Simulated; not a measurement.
# RbDyH4: from a guess to a relaxed structure, part 2 of 3

The task: take a trial cell of RbDyH4 to zero force and stress.

DFT PBE, scalar-relativistic, plane waves, PAW; 4f electrons in the core of a trivalent norm-conserving potential. The steps go on from the part before.

## 3. Rough relaxation on the coarse mesh

input.yaml reads:

```yaml
crystal:
  lattice:
    - [2.6390134, -3.12093972, 0.0]
    - [2.6390134, 3.12093972, 0.0]
    - [0.0, 0.0, 5.27341739]
  atoms:
    - { symbol: Rb, position: [0.0, 0.0, 0.0] }
    - { symbol: Dy, position: [0.5, 0.5, 0.5] }
    - { symbol: H, position: [0.60108399, 0.39891601, 0.0] }
    - { symbol: H, position: [0.10040899, 0.89959101, 0.5] }
    - { symbol: H, position: [0.89959101, 0.10040899, 0.5] }
    - { symbol: H, position: [0.39891601, 0.60108399, 0.0] }
basis:
  ecutwfc: 630
kpoints:
  mp_grid: { grid: [4, 4, 4] }
hamiltonian:
  xc: pbe
  pseudopotentials:
    kind: paw
    paw: { Dy: "pseudopotentials/pbe/nc/lanthanide_3plus/Dy.nc.paw" }
scf:
  occupations: { method: gaussian, width: 0.1 }
  lower_state_search: "off"
output:
  forces: true
  stress: true
  eigenvalues: true
relax:
  adjacent_minimum: "off"
  f_tol: 0.04
  max_steps: 70
  cell: { stress_tol: 0.4 }
```

Command:

```
$ dft run input.yaml --threads 1 --pin off --max-ram 2560MiB --backend cpu --events-out ev --progress --plain --runs-dir out
```

The log of the run:

```text
Warning: RAYON_NUM_THREADS=1 ignored (pool sized by the plan → 1); use --threads N
Dy: read from a norm-conserving record beside PAW files; such a site has no one-centre terms, and under a hybrid no exact exchange with its core (scaled_semilocal), whatever hamiltonian.pseudopotentials.frozen_core_exchange says
Engine: dft, x86_64-unknown-linux-gnu
[... 5 set-up lines as earlier in the session ...]
  parameter kappa = 0.804
  parameter beta = 0.06672455060314922
  exchange = pbe_x(kappa = kappa, mu = beta*pi^2/3)
  correlation = pbe_c(beta = beta)
Crystal: 6 atoms, lattice volume = 86.866 Å³
Basis set: ecut = 630 eV, 3147 PW (Γ), exchange–correlation on 72×72×90 points (8 copies of the dense FFT grid, shifted against one another)
Bands: 18, of which v1, the nominal top of the filled ones, is band 12 counted from 1 (11 counted from 0)
Symmetry: 8 space group operations
Space group: Cmmm (ITA 65), of the structure as read, at distance tolerance 4.4e-5 Å
k-points: 21 of 64
Non-local potential: Rb, projectors of the file, l = 0: 3, l = 1: 2, l = 2: 2
Non-local potential: Dy, projectors of the file, l = 0: 2, l = 1: 2, l = 2: 2, l = 3: 1
Non-local potential: H, projectors of the file, l = 0: 2, l = 1: 1
PAW form: soft (Blöchl's): semilocal exchange-correlation on the pseudo side does not see the compensation charge
PAW one-centre angular grid: Rb, 110 points (default); XC on 64 Gauss nodes
PAW one-centre angular grid: H, 110 points (default); XC on 64 Gauss nodes
Initial density: superposition of atomic densities (chi_scale 0.1, normalization cell, long waves kept (reshape's long-wave potential 0.01 eV rms))
Initial wavefunctions: pseudopotential atomic-orbital guess
Functional: x = pbe(κ = 0.804, μ = 0.2195149727645171), c = pbe(β = 0.06672455060314922)
SCF iter   1: F=—  HF=-4511.080308 eV  |F-HF|=—  |Δ(HF+E_count)|=         —  Δρ=5.23e-2  dr2=4.13e0  ethr=3.10e-3  ⟨swp⟩=7.3  Hψ=2279  notcnv=0
preconditioner: auto → Kerker (q_TF=auto, 2.202 Å⁻¹)  [metal: Δε(μ)=0.009 eV  Ē_g=9.911 eV  σ=0.100 eV  W_gap=0.05  n_scr=16 (ndim 8)  ℏωp=14.9 eV  f_vac=0.000  D(μ)=1.76/eV (n_scr^D=6)]
SCF iter   2: F=—  HF=-4510.190309 eV  |F-HF|=—  |Δ(HF+E_count)|=   8.90e-1  Δρ=2.18e-2  dr2=8.75e-1  ethr=3.10e-3  ⟨swp⟩=4.1  Hψ=843  notcnv=0  defer=30
SCF iter   3: F=—  HF=-4509.975984 eV  |F-HF|=—  |Δ(HF+E_count)|=   2.14e-1  Δρ=5.93e-3  dr2=3.05e-2  ethr=3.10e-3  ⟨swp⟩=3.8  Hψ=693  notcnv=0  defer=30
SCF iter   4: F=—  HF=-4509.979511 eV  |F-HF|=—  |Δ(HF+E_count)|=   3.53e-3  Δρ=1.80e-3  dr2=4.40e-3  ethr=1.27e-4  ⟨swp⟩=2.9  Hψ=863  notcnv=0  defer=20
SCF iter   5: F=—  HF=-4509.979920 eV  |F-HF|=—  |Δ(HF+E_count)|=   4.09e-4  Δρ=6.13e-4  dr2=3.58e-4  ethr=1.83e-5  ⟨swp⟩=2.4  Hψ=559  notcnv=0  defer=20
SCF iter   6: F=—  HF=-4509.980034 eV  |F-HF|=—  |Δ(HF+E_count)|=   1.14e-4  Δρ=1.64e-4  dr2=3.03e-5  ethr=1.49e-6  ⟨swp⟩=2.6  Hψ=614  notcnv=0  defer=20
SCF iter   7: F=—  HF=-4509.980035 eV  |F-HF|=—  |Δ(HF+E_count)|=   1.38e-6  Δρ=4.52e-5  dr2=3.58e-6  ethr=1.26e-7  ⟨swp⟩=3.0  Hψ=662  notcnv=0  defer=20
SCF iter   8: F=—  HF=-4509.980035 eV  |F-HF|=—  |Δ(HF+E_count)|=   3.29e-7  Δρ=9.15e-6  dr2=1.00e-7  ethr=4.17e-10  ⟨swp⟩=12.9  Hψ=2810  notcnv=0
SCF iter   9: F=-4509.980035 eV  HF=-4509.980035 eV  |F-HF|=8.68e-10  |Δ(HF+E_count)|=   1.59e-8  Δρ=2.20e-6  dr2=6.04e-9  ethr=4.17e-10  ⟨swp⟩=5.0  Hψ=1224  notcnv=0
SCF 1 converged in 9 iterations: F = -4509.980035 eV  dr2 = 6.04e-9
relax step   1: F+E_penalty+E_count = -4509.98003495 eV  Δ(F+E_penalty+E_count) = +0.000e0 eV  max|allowed force component| = 6.684e-1 eV/Å  Δτ_max = 0.0000 Å  P = -2.202 GPa  Ω = 86.866 Å³  (9 SCF iters, dr2 threshold 1.00e-7 eV, accepted)
Crystal: 6 atoms, lattice volume = 81.819 Å³
Basis set: ecut = 630 eV, 2939 PW (Γ), exchange–correlation on 72×72×90 points (8 copies of the dense FFT grid, shifted against one another)
Initial density: handed on by an earlier stage of this run
Initial wavefunctions: those handed on with the density
iter 1 solved again at ethr=5.77e-4 eV; its pass at ethr=3.10e-3 eV (dr2=1.38e-1 eV) is discarded
SCF iter   1: F=—  HF=-4510.502351 eV  |F-HF|=—  |Δ(HF+E_count)|=         —  Δρ=1.16e-2  dr2=1.40e-1  ethr=5.77e-4  ⟨swp⟩=1.9  Hψ=3014  notcnv=0
preconditioner: auto → Kerker (q_TF=auto, 2.224 Å⁻¹)  [metal: Δε(μ)=0.066 eV  Ē_g=9.443 eV  σ=0.100 eV  W_gap=0.36  n_scr=16 (ndim 8)  ℏωp=15.4 eV  f_vac=0.000  D(μ)=1.14/eV (n_scr^D=6)]
SCF iter   2: F=—  HF=-4510.474602 eV  |F-HF|=—  |Δ(HF+E_count)|=   2.77e-2  Δρ=5.39e-3  dr2=3.21e-2  ethr=5.77e-4  ⟨swp⟩=1.8  Hψ=440  notcnv=0
SCF iter   3: F=—  HF=-4510.471348 eV  |F-HF|=—  |Δ(HF+E_count)|=   3.25e-3  Δρ=1.41e-3  dr2=1.11e-3  ethr=1.34e-4  ⟨swp⟩=2.4  Hψ=590  notcnv=0
SCF iter   4: F=—  HF=-4510.472084 eV  |F-HF|=—  |Δ(HF+E_count)|=   7.36e-4  Δρ=8.56e-4  dr2=7.38e-4  ethr=4.61e-6  ⟨swp⟩=3.1  Hψ=666  notcnv=0
SCF iter   5: F=—  HF=-4510.471927 eV  |F-HF|=—  |Δ(HF+E_count)|=   1.58e-4  Δρ=2.35e-4  dr2=5.49e-5  ethr=3.08e-6  ⟨swp⟩=2.1  Hψ=445  notcnv=0
SCF iter   6: F=—  HF=-4510.471919 eV  |F-HF|=—  |Δ(HF+E_count)|=   7.89e-6  Δρ=3.17e-5  dr2=9.84e-7  ethr=2.29e-7  ⟨swp⟩=2.2  Hψ=559  notcnv=0
SCF iter   7: F=-4510.471919 eV  HF=-4510.471919 eV  |F-HF|=4.68e-9  |Δ(HF+E_count)|=  9.19e-10  Δρ=4.62e-6  dr2=2.61e-8  ethr=2.50e-9  ⟨swp⟩=10.0  Hψ=2205  notcnv=0
SCF 2 converged in 7 iterations: F = -4510.471919 eV  dr2 = 2.61e-8
relax step   2: F+E_penalty+E_count = -4510.47191864 eV  Δ(F+E_penalty+E_count) = -4.919e-1 eV  max|allowed force component| = 1.080e0 eV/Å  Δτ_max = 0.0820 Å  P = -1.671 GPa  Ω = 81.819 Å³  energy of the carried Pulay correction = +1.231e-3 eV  (7 SCF iters, dr2 threshold 6.00e-7 eV, accepted)
Crystal: 6 atoms, lattice volume = 78.464 Å³
Basis set: ecut = 630 eV, 2797 PW (Γ), exchange–correlation on 72×72×90 points (8 copies of the dense FFT grid, shifted against one another)
iter 1 solved again at ethr=1.07e-3 eV; its pass at ethr=3.10e-3 eV (dr2=2.56e-1 eV) is discarded
SCF iter   1: F=—  HF=-4511.240101 eV  |F-HF|=—  |Δ(HF+E_count)|=         —  Δρ=1.73e-2  dr2=2.56e-1  ethr=1.07e-3  ⟨swp⟩=1.5  Hψ=2806  notcnv=0
preconditioner: auto → none  [insulator: Δε(μ)=0.152 eV  Ē_g=9.506 eV  σ=0.100 eV  W_gap=0.56  n_scr=16 (ndim 8)  ℏωp=15.7 eV  f_vac=0.000  D(μ)=0.61/eV (n_scr^D=0)  ε∞_Penn≈3.7]
SCF iter   2: F=—  HF=-4511.196456 eV  |F-HF|=—  |Δ(HF+E_count)|=   4.36e-2  Δρ=6.34e-3  dr2=5.27e-2  ethr=1.07e-3  ⟨swp⟩=3.3  Hψ=796  notcnv=0
SCF iter   3: F=—  HF=-4511.184916 eV  |F-HF|=—  |Δ(HF+E_count)|=   1.15e-2  Δρ=3.50e-3  dr2=8.03e-3  ethr=2.19e-4  ⟨swp⟩=2.4  Hψ=686  notcnv=0  defer=1
SCF iter   4: F=—  HF=-4511.184540 eV  |F-HF|=—  |Δ(HF+E_count)|=   3.76e-4  Δρ=1.23e-3  dr2=7.84e-4  ethr=3.35e-5  ⟨swp⟩=2.1  Hψ=497  notcnv=0  defer=1
SCF iter   5: F=—  HF=-4511.184643 eV  |F-HF|=—  |Δ(HF+E_count)|=   1.03e-4  Δρ=2.57e-4  dr2=3.16e-5  ethr=3.27e-6  ⟨swp⟩=2.6  Hψ=525  notcnv=0  defer=1
SCF iter   6: F=—  HF=-4511.184660 eV  |F-HF|=—  |Δ(HF+E_count)|=   1.73e-5  Δρ=4.25e-5  dr2=1.21e-6  ethr=1.32e-7  ⟨swp⟩=3.0  Hψ=614  notcnv=0  defer=1
SCF iter   7: F=-4511.184660 eV  HF=-4511.184660 eV  |F-HF|=2.94e-9  |Δ(HF+E_count)|=   2.66e-7  Δρ=7.68e-6  dr2=3.26e-8  ethr=2.50e-9  ⟨swp⟩=12.0  Hψ=2257  notcnv=0
SCF 3 converged in 7 iterations: F = -4511.184660 eV  dr2 = 3.26e-8
relax step   3: F+E_penalty+E_count = -4511.18466044 eV  Δ(F+E_penalty+E_count) = -7.127e-1 eV  max|allowed force component| = 6.891e-1 eV/Å  Δτ_max = 0.1954 Å  P = -0.466 GPa  Ω = 78.464 Å³  energy of the carried Pulay correction = +2.091e-3 eV  (7 SCF iters, dr2 threshold 6.00e-7 eV, accepted)
Crystal: 6 atoms, lattice volume = 75.914 Å³
Basis set: ecut = 630 eV, 2753 PW (Γ), exchange–correlation on 72×72×90 points (8 copies of the dense FFT grid, shifted against one another)
iter 1 solved again at ethr=6.78e-4 eV; its pass at ethr=3.10e-3 eV (dr2=1.63e-1 eV) is discarded
SCF iter   1: F=—  HF=-4511.671276 eV  |F-HF|=—  |Δ(HF+E_count)|=         —  Δρ=1.53e-2  dr2=1.62e-1  ethr=6.78e-4  ⟨swp⟩=1.8  Hψ=2922  notcnv=0
preconditioner: auto → none  [insulator: Δε(μ)=0.213 eV  Ē_g=9.543 eV  σ=0.100 eV  W_gap=0.86  n_scr=16 (ndim 8)  ℏωp=15.9 eV  f_vac=0.000  D(μ)=0.16/eV (n_scr^D=0)  ε∞_Penn≈3.8]
SCF iter   2: F=—  HF=-4511.629632 eV  |F-HF|=—  |Δ(HF+E_count)|=   4.16e-2  Δρ=5.19e-3  dr2=1.12e-2  ethr=6.76e-4  ⟨swp⟩=3.0  Hψ=741  notcnv=0
SCF iter   3: F=—  HF=-4511.630077 eV  |F-HF|=—  |Δ(HF+E_count)|=   4.45e-4  Δρ=2.07e-3  dr2=1.61e-3  ethr=4.68e-5  ⟨swp⟩=2.3  Hψ=651  notcnv=0  defer=1
SCF iter   4: F=—  HF=-4511.630482 eV  |F-HF|=—  |Δ(HF+E_count)|=   4.04e-4  Δρ=3.26e-4  dr2=4.90e-5  ethr=6.69e-6  ⟨swp⟩=2.7  Hψ=538  notcnv=0  defer=1
SCF iter   5: F=—  HF=-4511.630493 eV  |F-HF|=—  |Δ(HF+E_count)|=   1.16e-5  Δρ=6.49e-5  dr2=1.76e-6  ethr=2.04e-7  ⟨swp⟩=3.0  Hψ=640  notcnv=0  defer=1
SCF iter   6: F=-4511.630494 eV  HF=-4511.630494 eV  |F-HF|=3.69e-9  |Δ(HF+E_count)|=   6.15e-7  Δρ=1.09e-5  dr2=6.46e-8  ethr=2.50e-9  ⟨swp⟩=11.7  Hψ=2432  notcnv=0
SCF 4 converged in 6 iterations: F = -4511.630494 eV  dr2 = 6.46e-8
relax step   4: F+E_penalty+E_count = -4511.63049405 eV  Δ(F+E_penalty+E_count) = -4.458e-1 eV  max|allowed force component| = 2.317e-1 eV/Å  Δτ_max = 0.1893 Å  P = +0.908 GPa  Ω = 75.914 Å³  energy of the carried Pulay correction = +2.769e-3 eV  (6 SCF iters, dr2 threshold 6.00e-7 eV, accepted)
Crystal: 6 atoms, lattice volume = 73.078 Å³
Basis set: ecut = 630 eV, 2623 PW (Γ), exchange–correlation on 72×72×90 points (8 copies of the dense FFT grid, shifted against one another)
iter 1 solved again at ethr=3.64e-4 eV; its pass at ethr=3.10e-3 eV (dr2=8.74e-2 eV) is discarded
SCF iter   1: F=—  HF=-4511.594664 eV  |F-HF|=—  |Δ(HF+E_count)|=         —  Δρ=9.69e-3  dr2=9.09e-2  ethr=3.64e-4  ⟨swp⟩=1.8  Hψ=2983  notcnv=0
preconditioner: auto → none  [insulator: Δε(μ)=0.261 eV  Ē_g=9.684 eV  σ=0.100 eV  W_gap=0.93  n_scr=16 (ndim 8)  ℏωp=16.3 eV  f_vac=0.000  D(μ)=0.09/eV (n_scr^D=0)  ε∞_Penn≈3.8]
SCF iter   2: F=—  HF=-4511.564474 eV  |F-HF|=—  |Δ(HF+E_count)|=   3.02e-2  Δρ=3.49e-3  dr2=8.13e-3  ethr=3.64e-4  ⟨swp⟩=2.9  Hψ=613  notcnv=0
SCF iter   3: F=—  HF=-4511.563107 eV  |F-HF|=—  |Δ(HF+E_count)|=   1.37e-3  Δρ=7.67e-4  dr2=2.47e-4  ethr=3.39e-5  ⟨swp⟩=2.7  Hψ=635  notcnv=0
SCF iter   4: F=—  HF=-4511.563128 eV  |F-HF|=—  |Δ(HF+E_count)|=   2.05e-5  Δρ=1.93e-4  dr2=1.99e-5  ethr=1.03e-6  ⟨swp⟩=3.1  Hψ=680  notcnv=0
SCF iter   5: F=-4511.563130 eV  HF=-4511.563130 eV  |F-HF|=2.15e-7  |Δ(HF+E_count)|=   2.20e-6  Δρ=2.93e-5  dr2=4.76e-7  ethr=2.50e-9  ⟨swp⟩=8.6  Hψ=2682  notcnv=0
SCF 5 converged in 5 iterations: F = -4511.563130 eV  dr2 = 4.76e-7
relax step   5: F+E_penalty+E_count = -4511.56312986 eV  Δ(F+E_penalty+E_count) = +6.736e-2 eV  max|allowed force component| = 2.932e-1 eV/Å  Δτ_max = 0.0835 Å  P = +2.753 GPa  Ω = 73.078 Å³  energy of the carried Pulay correction = +3.548e-3 eV  (5 SCF iters, dr2 threshold 6.00e-7 eV, rejected (line search))
Crystal: 6 atoms, lattice volume = 76.792 Å³
Basis set: ecut = 630 eV, 2761 PW (Γ), exchange–correlation on 72×72×90 points (8 copies of the dense FFT grid, shifted against one another)
iter 1 solved again at ethr=2.15e-4 eV; its pass at ethr=3.10e-3 eV (dr2=5.16e-2 eV) is discarded
SCF iter   1: F=—  HF=-4511.694578 eV  |F-HF|=—  |Δ(HF+E_count)|=         —  Δρ=7.10e-3  dr2=5.26e-2  ethr=2.15e-4  ⟨swp⟩=1.9  Hψ=2916  notcnv=0
preconditioner: auto → none  [insulator: Δε(μ)=0.224 eV  Ē_g=9.555 eV  σ=0.100 eV  W_gap=0.88  n_scr=16 (ndim 8)  ℏωp=15.9 eV  f_vac=0.000  D(μ)=0.15/eV (n_scr^D=0)  ε∞_Penn≈3.8]
SCF iter   2: F=—  HF=-4511.676569 eV  |F-HF|=—  |Δ(HF+E_count)|=   1.80e-2  Δρ=2.48e-3  dr2=4.93e-3  ethr=2.15e-4  ⟨swp⟩=2.4  Hψ=530  notcnv=0
SCF iter   3: F=—  HF=-4511.675662 eV  |F-HF|=—  |Δ(HF+E_count)|=   9.06e-4  Δρ=5.33e-4  dr2=1.48e-4  ethr=2.06e-5  ⟨swp⟩=2.5  Hψ=599  notcnv=0
SCF iter   4: F=—  HF=-4511.675657 eV  |F-HF|=—  |Δ(HF+E_count)|=   5.57e-6  Δρ=1.57e-4  dr2=2.15e-5  ethr=6.16e-7  ⟨swp⟩=2.6  Hψ=649  notcnv=0
SCF iter   5: F=—  HF=-4511.675655 eV  |F-HF|=—  |Δ(HF+E_count)|=   1.52e-6  Δρ=3.58e-5  dr2=8.02e-7  ethr=8.98e-8  ⟨swp⟩=3.1  Hψ=627  notcnv=0
SCF iter   6: F=—  HF=-4511.675653 eV  |F-HF|=—  |Δ(HF+E_count)|=   2.02e-6  Δρ=8.91e-6  dr2=4.73e-8  ethr=3.34e-9  ⟨swp⟩=3.0  Hψ=673  notcnv=0
SCF iter   7: F=-4511.675653 eV  HF=-4511.675653 eV  |F-HF|=1.16e-10  |Δ(HF+E_count)|=   9.28e-9  Δρ=1.94e-6  dr2=2.29e-9  ethr=1.60e-11  ⟨swp⟩=10.3  Hψ=2294  notcnv=0
SCF 6 converged in 7 iterations: F = -4511.675653 eV  dr2 = 2.29e-9
relax step   6: F+E_penalty+E_count = -4511.67565326 eV  Δ(F+E_penalty+E_count) = -4.516e-2 eV  max|allowed force component| = 3.136e-2 eV/Å  Δτ_max = 0.0377 Å  P = +0.191 GPa  Ω = 76.792 Å³  energy of the carried Pulay correction = +2.533e-3 eV  (7 SCF iters, accepted)
Crystal: 6 atoms, lattice volume = 77.528 Å³
Basis set: ecut = 630 eV, 2759 PW (Γ), exchange–correlation on 72×72×90 points (8 copies of the dense FFT grid, shifted against one another)
iter 1 solved again at ethr=5.13e-6 eV; its pass at ethr=3.10e-3 eV (dr2=1.23e-3 eV) is discarded
SCF iter   1: F=—  HF=-4511.681230 eV  |F-HF|=—  |Δ(HF+E_count)|=         —  Δρ=1.24e-3  dr2=1.32e-3  ethr=5.13e-6  ⟨swp⟩=3.4  Hψ=2797  notcnv=0
preconditioner: auto → none  [insulator: Δε(μ)=0.229 eV  Ē_g=9.464 eV  σ=0.100 eV  W_gap=0.89  n_scr=16 (ndim 8)  ℏωp=15.8 eV  f_vac=0.000  D(μ)=0.14/eV (n_scr^D=0)  ε∞_Penn≈3.8]
SCF iter   2: F=—  HF=-4511.680939 eV  |F-HF|=—  |Δ(HF+E_count)|=   2.91e-4  Δρ=4.80e-4  dr2=1.26e-4  ethr=5.13e-6  ⟨swp⟩=2.2  Hψ=470  notcnv=0
SCF iter   3: F=—  HF=-4511.680939 eV  |F-HF|=—  |Δ(HF+E_count)|=   3.68e-7  Δρ=1.61e-4  dr2=1.52e-5  ethr=5.26e-7  ⟨swp⟩=3.2  Hψ=591  notcnv=0
SCF iter   4: F=-4511.680941 eV  HF=-4511.680941 eV  |F-HF|=1.85e-7  |Δ(HF+E_count)|=   1.64e-6  Δρ=3.37e-5  dr2=4.97e-7  ethr=2.50e-9  ⟨swp⟩=8.4  Hψ=2518  notcnv=0
SCF 7 converged in 4 iterations: F = -4511.680941 eV  dr2 = 4.97e-7
relax step   7: F+E_penalty+E_count = -4511.68094080 eV  Δ(F+E_penalty+E_count) = -5.288e-3 eV  max|allowed force component| = 1.846e-2 eV/Å  Δτ_max = 0.0143 Å  P = -0.082 GPa  Ω = 77.528 Å³  energy of the carried Pulay correction = +2.338e-3 eV  (4 SCF iters, dr2 threshold 6.00e-7 eV, accepted)
Basis set: ecut = 630 eV, 2759 PW (Γ), exchange–correlation on 72×72×80 points (8 copies of the dense FFT grid, shifted against one another)
Initial wavefunctions: pseudopotential atomic-orbital guess (no wavefunctions were taken with the density)
iter 1 solved again at ethr=3.12e-7 eV; its pass at ethr=3.10e-3 eV (dr2=7.48e-5 eV) is discarded
SCF iter   1: F=—  HF=-4511.688451 eV  |F-HF|=—  |Δ(HF+E_count)|=         —  Δρ=5.45e-4  dr2=2.01e-5  ethr=3.12e-7  ⟨swp⟩=5.7  Hψ=3816  notcnv=0
preconditioner: auto → none  [insulator: Δε(μ)=0.230 eV  Ē_g=9.471 eV  σ=0.100 eV  W_gap=0.89  n_scr=16 (ndim 8)  ℏωp=15.8 eV  f_vac=0.000  D(μ)=0.13/eV (n_scr^D=0)  ε∞_Penn≈3.8]
SCF iter   2: F=—  HF=-4511.688501 eV  |F-HF|=—  |Δ(HF+E_count)|=   5.01e-5  Δρ=2.73e-4  dr2=4.81e-6  ethr=8.37e-8  ⟨swp⟩=2.0  Hψ=497  notcnv=0
SCF iter   3: F=—  HF=-4511.688522 eV  |F-HF|=—  |Δ(HF+E_count)|=   2.12e-5  Δρ=1.09e-5  dr2=7.36e-8  ethr=2.00e-8  ⟨swp⟩=2.4  Hψ=649  notcnv=0
SCF iter   4: F=—  HF=-4511.688521 eV  |F-HF|=—  |Δ(HF+E_count)|=   5.27e-7  Δρ=3.25e-6  dr2=2.01e-9  ethr=1.60e-11  ⟨swp⟩=8.1  Hψ=2663  notcnv=0
SCF iter   5: F=-4511.688521 eV  HF=-4511.688521 eV  |F-HF|=7.64e-11  |Δ(HF+E_count)|=   2.74e-9  Δρ=6.59e-7  dr2=1.20e-10  ethr=8.36e-12  ⟨swp⟩=4.6  Hψ=1596  notcnv=0
SCF 8 converged in 5 iterations: F = -4511.688521 eV  dr2 = 1.20e-10
relax step   8: F+E_penalty+E_count = -4511.68852145 eV  Δ(F+E_penalty+E_count) = -7.581e-3 eV  max|allowed force component| = 1.849e-2 eV/Å  Δτ_max = 0.0000 Å  P = +0.034 GPa  Ω = 77.528 Å³  stress off target by 2.64e-1 GPa  SCF on the basis re-selected at this cell (its energy is not comparable with the rows above)  (5 SCF iters)
basis re-selected at this cell: Δ(F+E_penalty+E_count) = -7.581e-3 eV, ΔP = +0.116 GPa vs the last step (what re-selecting the basis moved, of the pressure what is left beyond the Pulay correction that the steps carried, after the strain that the cell walked since its last selection, with what the two solves' SCF thresholds leave and, on support functions, any second-order correction that the steps lacked; it is no measure of the basis error at this ecutwfc). The dense FFT grid was sized anew with the basis: this SCF ran on 36×36×40 points, the steps before it on 36×36×45, so part of this shift can come from that change (see relax.cell in the input reference). This SCF's stress stands 2.64e-1 GPa from its target on what of the cell is left free (relax.cell.stress_tol is 4.00e-1 GPa) and its largest allowed force component is 1.85e-2 eV/Å (relax.f_tol is 4.00e-2 eV/Å): within both
SCF converged after 5 iterations
Free energy (F): -4511.688521 eV
Harris-Foulkes:  -4511.688521 eV  (|F-HF|=7.64e-11)
Internal energy: -4511.687858 eV  (E = F + TS)
E sigma→0 (E₀):  -4511.688190 eV
Entropy (-TS):   -0.000663 eV (-0.111 meV/atom)
Fermi energy:    7.536225 eV
--- Per-component energies (eV) ---
  E_band       = -210.932421
  E_kinetic    = 533.165912
  E_local      = -1089.340044  (includes V_loc(G=0)·N_el)
  E_nonlocal   = 202.981352
  E_hartree    = 283.463077
  E_xc         = -464.958107
  E_vxc        = -385.254754  (∫ρ·V_xc dr)
  E_paw        = -2620.021468  (= ΣΔE_a)
  E_vpaw       = -39.410948  (= ΣTr[D̂ρ^β])
  E_aug_tail   = -0.000071  (compensation charges beyond the density's cutoff)
  E_ewald      = -1356.978509
  E_smearing   = -0.000663  (= −TS)
  E_closure    = -0.000000  (closes the sum)
  Σ components = -4511.688521   (vs F -4511.688521, Δ=0.00e0)
--- Forces (eV/Å), atoms counted from 1 ---
  atom   1  Rb     0.00000000     0.00000000     0.00000000
  atom   2  Dy     0.00000000     0.00000000     0.00000000
  atom   3  H      0.00000000     0.01047649     0.00000000
  atom   4  H     -0.00000000    -0.01849300    -0.00000000
  atom   5  H      0.00000000     0.01849300     0.00000000
  atom   6  H     -0.00000000    -0.01047649    -0.00000000
  max |Σ_I F_I| component: 3.94e-31 eV/Å
--- Stress (GPa, compression-positive) ---
        0.263987       0.000000      -0.000000
        0.000000       0.092760      -0.000000
       -0.000000      -0.000000      -0.254065
  P = ⅓ Tr σ = 0.0342 GPa (0.342 kbar)
--- Band table (eV; the first three rows and the last of 21) ---
  k-point 0: bands = ["-41.3979", "-19.2591", "-17.3022", "-17.0428", "-16.8261", "-3.6047", "-3.5620", "-3.1609", "0.9059", "2.9271", "6.4846", "7.4327", "7.9097", "8.4359", "8.7581", "9.9971", "12.3208", "12.7742"]
  k-point 1: bands = ["-41.3975", "-19.2658", "-17.2995", "-17.0449", "-16.8239", "-3.9097", "-3.6014", "-3.1309", "1.6313", "3.2168", "6.2267", "6.9244", "7.6631", "8.7726", "9.1935", "10.4942", "11.6832", "12.3942"]
  k-point 2: bands = ["-41.3972", "-19.2726", "-17.2968", "-17.0467", "-16.8217", "-4.1693", "-3.6403", "-3.1003", "2.7841", "3.0654", "6.1219", "6.2157", "7.9554", "9.0558", "9.8416", "10.0385", "11.5315", "12.2268"]
  k-point 20: bands = ["-41.3949", "-19.2357", "-17.3196", "-17.0487", "-16.8909", "-4.0171", "-3.7808", "-3.6069", "3.8872", "3.9642", "4.6441", "5.3093", "9.3786", "10.0744", "10.3422", "10.3783", "10.5264", "12.8260"]
--- Relaxed structure (7 steps of the walk, 6 accepted, 1 SCFs on fresh bases) ---
  F+E_penalty+E_count = -4511.68852145 eV   max|allowed force component| = 1.849e-2 eV/Å   (the final SCF, on the basis selected at the relaxed cell)
  cell:  # Å, volume = 77.5279 Å³
    - [2.4453398611704418, -3.5413293070655953, -6.481695220410429e-34]
    - [2.4453398611704418, 3.5413293070655953, 3.28770119425733e-33]
    - [8.02634156616916e-34, 3.3251986488415093e-33, 4.476335844033878]
  atoms:
    - { symbol: Rb, position: [8.192757159196216e-19, -8.192757159196198e-19, 7.984317797505735e-35] }
    - { symbol: Dy, position: [0.5, 0.5, 0.49999999999999994] }
    - { symbol: H, position: [0.6386100853121917, 0.36138991468780834, -2.829463424369214e-35] }
    - { symbol: H, position: [0.17618907355800795, 0.8238109264419919, 0.49999999999999994] }
    - { symbol: H, position: [0.8238109264419919, 0.176189073558008, 0.49999999999999994] }
    - { symbol: H, position: [0.36138991468780834, 0.6386100853121917, 1.1322609098190085e-34] }
```

It took 38 s on 1 thread of Intel Xeon at 2.70GHz, shared host; peak memory 0.4 GiB.

Step by step:

```
step  E - E(step 1) (eV/cell)  largest force component (eV/Å)  pressure (GPa)  volume (Å³)
   1                   0.0000                          0.6684           -2.20        86.87
   2                  -0.4919                          1.0805           -1.67        81.82
   3                  -1.2046                          0.6891           -0.47        78.46
   4                  -1.6505                          0.2317            0.91        75.91
   5                  -1.5831                          0.2932            2.75        73.08
   6                  -1.6956                          0.0314            0.19        76.79
   7                  -1.7009                          0.0185           -0.08        77.53
   8                  -1.7085                          0.0185            0.03        77.53
```

Step 1 is the start. Step 8 repeats the geometry before it on a plane-wave basis chosen anew for that cell, so its energy need not be comparable with the rows above. Step 5 was tried and not accepted.

Lengths and angles in the start's conventional setting:

|  | before | after | change |
| --- | --- | --- | --- |
| a (Å) | 5.278 | 4.891 | -7.3 % |
| b (Å) | 6.242 | 7.083 | +13.5 % |
| c (Å) | 5.273 | 4.476 | -15.1 % |
| volume (Å³/atom) | 14.48 | 12.92 | -10.7 % |
| shortest distance (Å) | 1.253 | 1.963 | +56.6 % |
| space group (0.01 Å) | Cmmm | Cmmm | same |

Forces and stress were held to the start's 8 operations: a distortion of lower symmetry was not tested.

(Continued in part 3 of 3.)
